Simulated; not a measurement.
**TePd: bands on a fine mesh, and optics**

Aim: levels on a fine mesh, and what follows from them: optical spectra of independent particles, band edges or the Fermi surface. Runs: cell and atoms relaxed (PAW); reference run (PAW and LAPW).

Computed with an electronic-structure code (DFT PBEsol, frozen-core PAW and all-electron LAPW, scalar-relativistic unless said, unless a step's input says otherwise).

### Step 1. The system as given

The structure is hexagonal, space group P6_3/mmc (No. 194). The conventional cell has a = 4.152 Å, b = 4.152 Å, c = 5.672 Å, α = 90.00°, β = 90.00°, γ = 120.00°. Te (site symmetry -6m2) is surrounded by 6 Pd at 2.79 Å. Pd (site symmetry -3m) is surrounded by 6 Te at 2.79 Å and 2 Pd at 2.84 Å.

As a file:

```cif
data_structure
_symmetry_space_group_name_H-M 'P 1'
_symmetry_Int_Tables_number 1
_cell_length_a 4.1521
_cell_length_b 4.1521
_cell_length_c 5.6719
_cell_angle_alpha 90.000
_cell_angle_beta 90.000
_cell_angle_gamma 120.000
_cell_volume 84.68
loop_
_atom_site_label
_atom_site_type_symbol
_atom_site_fract_x
_atom_site_fract_y
_atom_site_fract_z
_atom_site_occupancy
Te1 Te 0.33333 0.66667 0.25000 1
Te2 Te 0.66667 0.33333 0.75000 1
Pd1 Pd 0.00000 0.00000 0.00000 1
Pd2 Pd 0.00000 0.00000 0.50000 1
```

Cartesian axes are those of the input's lattice vectors. The structure goes back to a database entry.

### Step 2. Cell and atoms relaxed, PAW

Contents of input.yaml:

```yaml
crystal:
  lattice:
    - [4.15210000002, 0.0, 0.0]
    - [-2.07605000001, 3.59582407907, 0.0]
    - [0.0, 0.0, 5.6719]
  atoms:
    - { symbol: Te, position: [0.333333333333, 0.666666666667, 0.25] }
    - { symbol: Te, position: [0.666666666667, 0.333333333333, 0.75] }
    - { symbol: Pd, position: [0.0, 0.0, 0.0] }
    - { symbol: Pd, position: [0.0, 0.0, 0.5] }
kpoints:
  mp_grid: { grid: [10, 10, 6] }
scf:
  occupations: { method: fermi_dirac, width: 0.05 }
hamiltonian:
  xc: pbesol
  pseudopotentials: { kind: paw }
relax:
  f_tol: 0.002
  max_steps: 80
  cell: {}
output:
  forces: true
  stress: true
```

Run with:

```bash
dft run input.yaml --threads 2 --pin off --max-ram 6144MiB --backend cpu --events-out ev --progress --plain --runs-dir out
```

Standard output:

```text
Engine: dft
Pseudopotentials: kind: paw
Pseudopotential: Te, paw, valence charge 16, recommended cutoff 420 eV (normal), Te.paw
Pseudopotential: Pd, paw, valence charge 18, recommended cutoff 420 eV (normal), Pd.paw
Functional definition: PBEsol
  exchange = pbesol_x
  correlation = pbesol_c
Crystal: 4 atoms, lattice volume = 84.683 Å³
Basis set: ecut = 420 eV, 1645 PW (Γ), exchange–correlation on 60×60×80 points (8 copies of the dense FFT grid, shifted against one another)
Bands: 41, of which v1, the nominal top of the filled ones, is band 34 counted from 1 (33 counted from 0)
Symmetry: 24 space group operations
Space group: P63/mmc (ITA 194), of the structure as read, at distance tolerance 4.4e-5 Å
k-points: 56 of 600
Non-local potential: Te, projectors of the file, l = 0: 2, l = 1: 2, l = 2: 2, l = 3: 2
Non-local potential: Pd, projectors of the file, l = 0: 2, l = 1: 2, l = 2: 2, l = 3: 1
PAW form: soft (Blöchl's): semilocal exchange-correlation on the pseudo side does not see the compensation charge
PAW frozen core: Te, regenerated for the run's functional, and the local potential with it (the file was generated under x = pbe(κ = 0.804, μ = 0.2195149727645171), c = pbe(β = 0.06672455060314922))
PAW frozen core: Pd, regenerated for the run's functional, and the local potential with it (the file was generated under x = pbe(κ = 0.804, μ = 0.2195149727645171), c = pbe(β = 0.06672455060314922))
PAW one-centre angular grid: Te, 590 points (default); XC on 64 Gauss nodes
PAW one-centre angular grid: Pd, 590 points (default); XC on 64 Gauss nodes
Initial density: superposition of atomic densities (neutral atoms: chi_scale 0, normalization atom), corrected by the library's trained network
Initial wavefunctions: pseudopotential atomic-orbital guess
Functional: x = pbesol(κ = 0.804, μ = 0.12345679012345678), c = pbesol(β = 0.046)
SCF iter   1: F=—  HF=-27617.857004 eV  |F-HF|=—  |Δ(HF+E_count)|=         —  Δρ=8.77e-3  dr2=7.23e-2  ethr=1.77e-3  ⟨swp⟩=6.7  Hψ=9305  notcnv=0  defer=25
preconditioner: auto → LDOS  [metal: Δε(μ)=0.094 eV  Ē_g=8.626 eV  σ=0.050 eV  W_gap=0.39  n_scr=22 (ndim 8)  ℏωp=22.8 eV  f_vac=0.021  D(μ)=2.57/eV (n_scr^D=22)  β→1.0]
SCF iter   2: F=—  HF=-27617.848532 eV  |F-HF|=—  |Δ(HF+E_count)|=   8.47e-3  Δρ=5.75e-3  dr2=2.05e-2  ethr=1.06e-4  ⟨swp⟩=2.1  Hψ=4856  notcnv=0  defer=64
SCF iter   3: F=—  HF=-27617.841728 eV  |F-HF|=—  |Δ(HF+E_count)|=   6.80e-3  Δρ=9.73e-4  dr2=9.29e-4  ethr=3.01e-5  ⟨swp⟩=2.0  Hψ=4357  notcnv=0  defer=64
SCF iter   4: F=—  HF=-27617.841559 eV  |F-HF|=—  |Δ(HF+E_count)|=   1.69e-4  Δρ=1.13e-4  dr2=1.25e-5  ethr=1.37e-6  ⟨swp⟩=2.0  Hψ=2814  notcnv=0  defer=64
SCF iter   5: F=—  HF=-27617.841563 eV  |F-HF|=—  |Δ(HF+E_count)|=   4.54e-6  Δρ=1.70e-5  dr2=2.57e-7  ethr=1.84e-8  ⟨swp⟩=2.1  Hψ=3138  notcnv=0  defer=64
SCF iter   6: F=-27617.841563 eV  HF=-27617.841563 eV  |F-HF|=7.42e-10  |Δ(HF+E_count)|=   6.40e-8  Δρ=2.33e-6  dr2=2.10e-9  ethr=1.47e-10  ⟨swp⟩=5.0  Hψ=7900  notcnv=0
SCF 1 converged in 6 iterations: F = -27617.841563 eV  dr2 = 2.10e-9
relax step   1: F+E_penalty+E_count = -27617.84156327 eV  Δ(F+E_penalty+E_count) = +0.000e0 eV  max|allowed force component| = 7.083e-18 eV/Å  Δτ_max = 0.0000 Å  P = -0.827 GPa  Ω = 84.683 Å³  (6 SCF iters, dr2 threshold 1.00e-7 eV, accepted)
Crystal: 4 atoms, lattice volume = 83.072 Å³
Basis set: ecut = 420 eV, 1621 PW (Γ), exchange–correlation on 60×60×80 points (8 copies of the dense FFT grid, shifted against one another)
Initial density: handed on by an earlier stage of this run
Initial wavefunctions: those handed on with the density
iter 1 solved again at ethr=6.53e-6 eV; its pass at ethr=3.10e-3 eV (dr2=4.44e-3 eV) is discarded
SCF iter   1: F=—  HF=-27617.842386 eV  |F-HF|=—  |Δ(HF+E_count)|=         —  Δρ=2.10e-3  dr2=4.48e-3  ethr=6.53e-6  ⟨swp⟩=2.0  Hψ=13153  notcnv=0
preconditioner: auto → LDOS  [metal: Δε(μ)=0.026 eV  Ē_g=8.781 eV  σ=0.050 eV  W_gap=0.13  n_scr=22 (ndim 8)  ℏωp=23.0 eV  f_vac=0.016  D(μ)=2.45/eV (n_scr^D=22)  β→1.0]
SCF iter   2: F=—  HF=-27617.841676 eV  |F-HF|=—  |Δ(HF+E_count)|=   7.10e-4  Δρ=8.87e-4  dr2=4.48e-4  ethr=6.53e-6  ⟨swp⟩=2.0  Hψ=2985  notcnv=0
SCF iter   3: F=—  HF=-27617.841580 eV  |F-HF|=—  |Δ(HF+E_count)|=   9.59e-5  Δρ=3.34e-4  dr2=8.63e-5  ethr=6.59e-7  ⟨swp⟩=2.1  Hψ=4150  notcnv=0
SCF iter   4: F=—  HF=-27617.841571 eV  |F-HF|=—  |Δ(HF+E_count)|=   9.64e-6  Δρ=7.76e-5  dr2=5.76e-6  ethr=1.27e-7  ⟨swp⟩=2.1  Hψ=3056  notcnv=0
SCF iter   5: F=-27617.841570 eV  HF=-27617.841570 eV  |F-HF|=6.29e-8  |Δ(HF+E_count)|=   1.03e-6  Δρ=9.49e-6  dr2=6.91e-8  ethr=5.88e-10  ⟨swp⟩=3.9  Hψ=8758  notcnv=0
SCF 2 converged in 5 iterations: F = -27617.841570 eV  dr2 = 6.91e-8
relax step   2: F+E_penalty+E_count = -27617.84156968 eV  Δ(F+E_penalty+E_count) = -6.411e-6 eV  max|allowed force component| = 9.180e-18 eV/Å  Δτ_max = 0.0000 Å  P = +1.388 GPa  Ω = 83.072 Å³  energy of the carried Pulay correction = +4.377e-4 eV  (5 SCF iters, dr2 threshold 4.00e-7 eV, rejected (line search))
Crystal: 4 atoms, lattice volume = 84.105 Å³
iter 1 solved again at ethr=2.80e-6 eV; its pass at ethr=3.10e-3 eV (dr2=1.90e-3 eV) is discarded
SCF iter   1: F=—  HF=-27617.845747 eV  |F-HF|=—  |Δ(HF+E_count)|=         —  Δρ=1.32e-3  dr2=2.17e-3  ethr=2.80e-6  ⟨swp⟩=2.3  Hψ=11863  notcnv=0
preconditioner: auto → LDOS  [metal: Δε(μ)=0.035 eV  Ē_g=8.722 eV  σ=0.050 eV  W_gap=0.17  n_scr=22 (ndim 8)  ℏωp=22.9 eV  f_vac=0.017  D(μ)=2.45/eV (n_scr^D=22)  β→1.0]
SCF iter   2: F=—  HF=-27617.845383 eV  |F-HF|=—  |Δ(HF+E_count)|=   3.64e-4  Δρ=5.68e-4  dr2=1.82e-4  ethr=2.80e-6  ⟨swp⟩=2.0  Hψ=2994  notcnv=0
SCF iter   3: F=—  HF=-27617.845347 eV  |F-HF|=—  |Δ(HF+E_count)|=   3.63e-5  Δρ=2.49e-4  dr2=4.90e-5  ethr=2.68e-7  ⟨swp⟩=2.1  Hψ=4196  notcnv=0
SCF iter   4: F=—  HF=-27617.845347 eV  |F-HF|=—  |Δ(HF+E_count)|=   1.90e-7  Δρ=6.94e-5  dr2=4.58e-6  ethr=7.21e-8  ⟨swp⟩=2.1  Hψ=2946  notcnv=0
SCF iter   5: F=—  HF=-27617.845348 eV  |F-HF|=—  |Δ(HF+E_count)|=   1.32e-6  Δρ=9.77e-6  dr2=7.97e-8  ethr=6.74e-9  ⟨swp⟩=2.0  Hψ=2973  notcnv=0
SCF iter   6: F=—  HF=-27617.845348 eV  |F-HF|=—  |Δ(HF+E_count)|=   1.46e-8  Δρ=1.14e-6  dr2=9.09e-10  ethr=1.17e-10  ⟨swp⟩=2.8  Hψ=4308  notcnv=0
SCF iter   7: F=-27617.845348 eV  HF=-27617.845348 eV  |F-HF|=7.28e-12  |Δ(HF+E_count)|=  3.64e-12  Δρ=1.58e-7  dr2=1.45e-11  ethr=1.00e-12  ⟨swp⟩=3.8  Hψ=10004  notcnv=0
SCF 3 converged in 7 iterations: F = -27617.845348 eV  dr2 = 1.45e-11
relax step   3: F+E_penalty+E_count = -27617.84534820 eV  Δ(F+E_penalty+E_count) = -3.785e-3 eV  max|allowed force component| = 4.337e-18 eV/Å  Δτ_max = 0.0000 Å  P = -0.074 GPa  Ω = 84.105 Å³  energy of the carried Pulay correction = +1.534e-4 eV  (7 SCF iters, accepted)
Crystal: 4 atoms, lattice volume = 84.030 Å³
Basis set: ecut = 420 eV, 1633 PW (Γ), exchange–correlation on 60×60×80 points (8 copies of the dense FFT grid, shifted against one another)
iter 1 solved again at ethr=8.31e-8 eV; its pass at ethr=3.10e-3 eV (dr2=5.65e-5 eV) is discarded
SCF iter   1: F=—  HF=-27617.845573 eV  |F-HF|=—  |Δ(HF+E_count)|=         —  Δρ=2.32e-4  dr2=1.31e-5  ethr=8.31e-8  ⟨swp⟩=3.0  Hψ=11447  notcnv=0
preconditioner: auto → LDOS  [metal: Δε(μ)=0.029 eV  Ē_g=8.718 eV  σ=0.050 eV  W_gap=0.14  n_scr=22 (ndim 8)  ℏωp=22.9 eV  f_vac=0.017  D(μ)=2.46/eV (n_scr^D=22)  β→1.0]
SCF iter   2: F=—  HF=-27617.845581 eV  |F-HF|=—  |Δ(HF+E_count)|=   7.90e-6  Δρ=6.22e-5  dr2=3.20e-6  ethr=1.93e-8  ⟨swp⟩=2.0  Hψ=3142  notcnv=0
SCF iter   3: F=—  HF=-27617.845581 eV  |F-HF|=—  |Δ(HF+E_count)|=   4.82e-7  Δρ=2.66e-5  dr2=4.17e-7  ethr=4.70e-9  ⟨swp⟩=2.1  Hψ=4006  notcnv=0
SCF iter   4: F=-27617.845580 eV  HF=-27617.845580 eV  |F-HF|=8.01e-9  |Δ(HF+E_count)|=   1.40e-7  Δρ=5.43e-6  dr2=1.33e-8  ethr=3.01e-10  ⟨swp⟩=4.1  Hψ=7227  notcnv=0
SCF 4 converged in 4 iterations: F = -27617.845580 eV  dr2 = 1.33e-8
relax step   4: F+E_penalty+E_count = -27617.84558045 eV  Δ(F+E_penalty+E_count) = -2.322e-4 eV  max|allowed force component| = 1.243e-17 eV/Å  Δτ_max = 0.0000 Å  P = +0.022 GPa  Ω = 84.030 Å³  energy of the carried Pulay correction = +1.715e-4 eV  (4 SCF iters, dr2 threshold 2.05e-7 eV, accepted)
Initial wavefunctions: pseudopotential atomic-orbital guess (no wavefunctions were taken with the density)
iter 1 solved again at ethr=1.87e-8 eV; its pass at ethr=3.10e-3 eV (dr2=1.27e-5 eV) is discarded
SCF iter   1: F=—  HF=-27617.845397 eV  |F-HF|=—  |Δ(HF+E_count)|=         —  Δρ=1.72e-5  dr2=4.79e-8  ethr=1.87e-8  ⟨swp⟩=4.0  Hψ=16680  notcnv=0
preconditioner: auto → LDOS  [metal: Δε(μ)=0.030 eV  Ē_g=8.718 eV  σ=0.050 eV  W_gap=0.15  n_scr=22 (ndim 8)  ℏωp=22.9 eV  f_vac=0.016  D(μ)=2.46/eV (n_scr^D=22)  β→1.0]
SCF iter   2: F=—  HF=-27617.845404 eV  |F-HF|=—  |Δ(HF+E_count)|=   6.68e-6  Δρ=4.11e-6  dr2=5.89e-9  ethr=7.04e-11  ⟨swp⟩=2.0  Hψ=4197  notcnv=0
SCF iter   3: F=—  HF=-27617.845404 eV  |F-HF|=—  |Δ(HF+E_count)|=   3.80e-9  Δρ=7.48e-7  dr2=3.27e-10  ethr=8.67e-12  ⟨swp⟩=2.0  Hψ=4179  notcnv=0
SCF iter   4: F=-27617.845404 eV  HF=-27617.845404 eV  |F-HF|=1.46e-11  |Δ(HF+E_count)|=  1.53e-10  Δρ=1.63e-7  dr2=1.14e-11  ethr=1.00e-12  ⟨swp⟩=5.0  Hψ=8441  notcnv=0
SCF 5 converged in 4 iterations: F = -27617.845404 eV  dr2 = 1.14e-11
relax step   5: F+E_penalty+E_count = -27617.84540372 eV  Δ(F+E_penalty+E_count) = +1.767e-4 eV  max|allowed force component| = 1.128e-17 eV/Å  Δτ_max = 0.0000 Å  P = +0.024 GPa  Ω = 84.030 Å³  stress off target by 2.44e-2 GPa  SCF on the basis re-selected at this cell (its energy is not comparable with the rows above)  (4 SCF iters)
basis re-selected at this cell: Δ(F+E_penalty+E_count) = +1.767e-4 eV, ΔP = +0.002 GPa vs the last step (what re-selecting the basis moved, of the pressure what is left beyond the Pulay correction that the steps carried, after the strain that the cell walked since its last selection, with what the two solves' SCF thresholds leave and, on support functions, any second-order correction that the steps lacked; it is no measure of the basis error at this ecutwfc). This SCF's stress stands 2.44e-2 GPa from its target on what of the cell is left free (relax.cell.stress_tol is 5.00e-2 GPa) and its largest allowed force component is 1.13e-17 eV/Å (relax.f_tol is 2.00e-3 eV/Å): within both
SCF converged after 4 iterations
Free energy (F): -27617.845404 eV
Harris-Foulkes:  -27617.845404 eV  (|F-HF|=1.46e-11)
Internal energy: -27617.826081 eV  (E = F + TS)
E sigma→0 (E₀):  -27617.835742 eV
Entropy (-TS):   -0.019323 eV (-4.831 meV/atom)
Fermi energy:    14.949280 eV
--- Per-component energies (eV) ---
  E_band       = -817.869973
  E_kinetic    = 1393.994806
  E_local      = -6506.290210  (includes V_loc(G=0)·N_el)
  E_nonlocal   = -175.445183
  E_hartree    = 3263.093785
  E_xc         = -583.979543
  E_vxc        = -633.239885  (∫ρ·V_xc dr)
  E_paw        = -16541.440707  (= ΣΔE_a)
  E_vpaw       = -1423.077390  (= ΣTr[D̂ρ^β])
  E_aug_tail   = 0.000053  (compensation charges beyond the density's cutoff)
  E_ewald      = -8469.113761
  E_core_change = 1.354679  (= ΣΔE_core)
  E_smearing   = -0.019323  (= −TS)
  E_closure    = 0.000000  (closes the sum)
  Σ components = -27617.845404   (vs F -27617.845404, Δ=0.00e0)
--- Forces (eV/Å), atoms counted from 1 ---
  atom   1  Te     0.00000000     0.00000000    -0.00000000
  atom   2  Te    -0.00000000    -0.00000000     0.00000000
  atom   3  Pd     0.00000000    -0.00000000    -0.00000000
  atom   4  Pd     0.00000000    -0.00000000     0.00000000
  max |Σ_I F_I| component: 1.16e-18 eV/Å
--- Stress (GPa, compression-positive) ---
        0.023651       0.000000       0.000000
        0.000000       0.023651      -0.000000
        0.000000      -0.000000       0.024421
  P = ⅓ Tr σ = 0.0239 GPa (0.239 kbar)
--- Relaxed structure (4 steps of the walk, 3 accepted, 1 SCFs on fresh bases) ---
  F+E_penalty+E_count = -27617.84540372 eV   max|allowed force component| = 1.128e-17 eV/Å   (the final SCF, on the basis selected at the relaxed cell)
  cell:  # Å, volume = 84.0301 Å³
    - [4.1581402204463505, 0.0, 0.0]
    - [-2.0790701102231752, 3.601055063404365, 0.0]
    - [0.0, 0.0, 5.61184887053594]
  atoms:
    - { symbol: Te, position: [0.33333333333333337, 0.6666666666666667, 0.25] }
    - { symbol: Te, position: [0.6666666666666666, 0.33333333333333337, 0.75] }
    - { symbol: Pd, position: [-1.055687247872425e-34, -7.319194230106718e-35, 0.0] }
    - { symbol: Pd, position: [-9.189543173352147e-35, -7.193662552029612e-35, 0.5] }
```

Run time: 9.9 s. Hardware: 2 threads of Intel Xeon 6975P-C (Granite Rapids), shared host; peak memory 0.5 GiB.

Relaxation path:

| step | energy from step 1 (eV/cell) | largest force component (eV/Å) | pressure (GPa) | volume (Å³) |
| --- | --- | --- | --- | --- |
| 1 | 0.0000 | 0.0000 | -0.83 | 84.68 |
| 2x | 0.0000 | 0.0000 | 1.39 | 83.07 |
| 3 | -0.0038 | 0.0000 | -0.07 | 84.11 |
| 4 | -0.0040 | 0.0000 | 0.02 | 84.03 |
| 5 | -0.0038 | 0.0000 | 0.02 | 84.03 |

Step 1 is the start. Step 5 repeats the geometry before on a plane-wave basis chosen anew for that cell, so the energy can jump there without any move; the table keeps such jumps. 1 step was tried and not accepted (2; marked x where the table lists them).

| input's cell | before | after | change |
| --- | --- | --- | --- |
| a (Å) | 4.152 | 4.158 | +0.1 % |
| b (Å) | 4.152 | 4.158 | +0.1 % |
| c (Å) | 5.672 | 5.612 | -1.1 % |
| volume (Å³/atom) | 21.17 | 21.01 | -0.8 % |

(Part 1 of 3 ends here.)
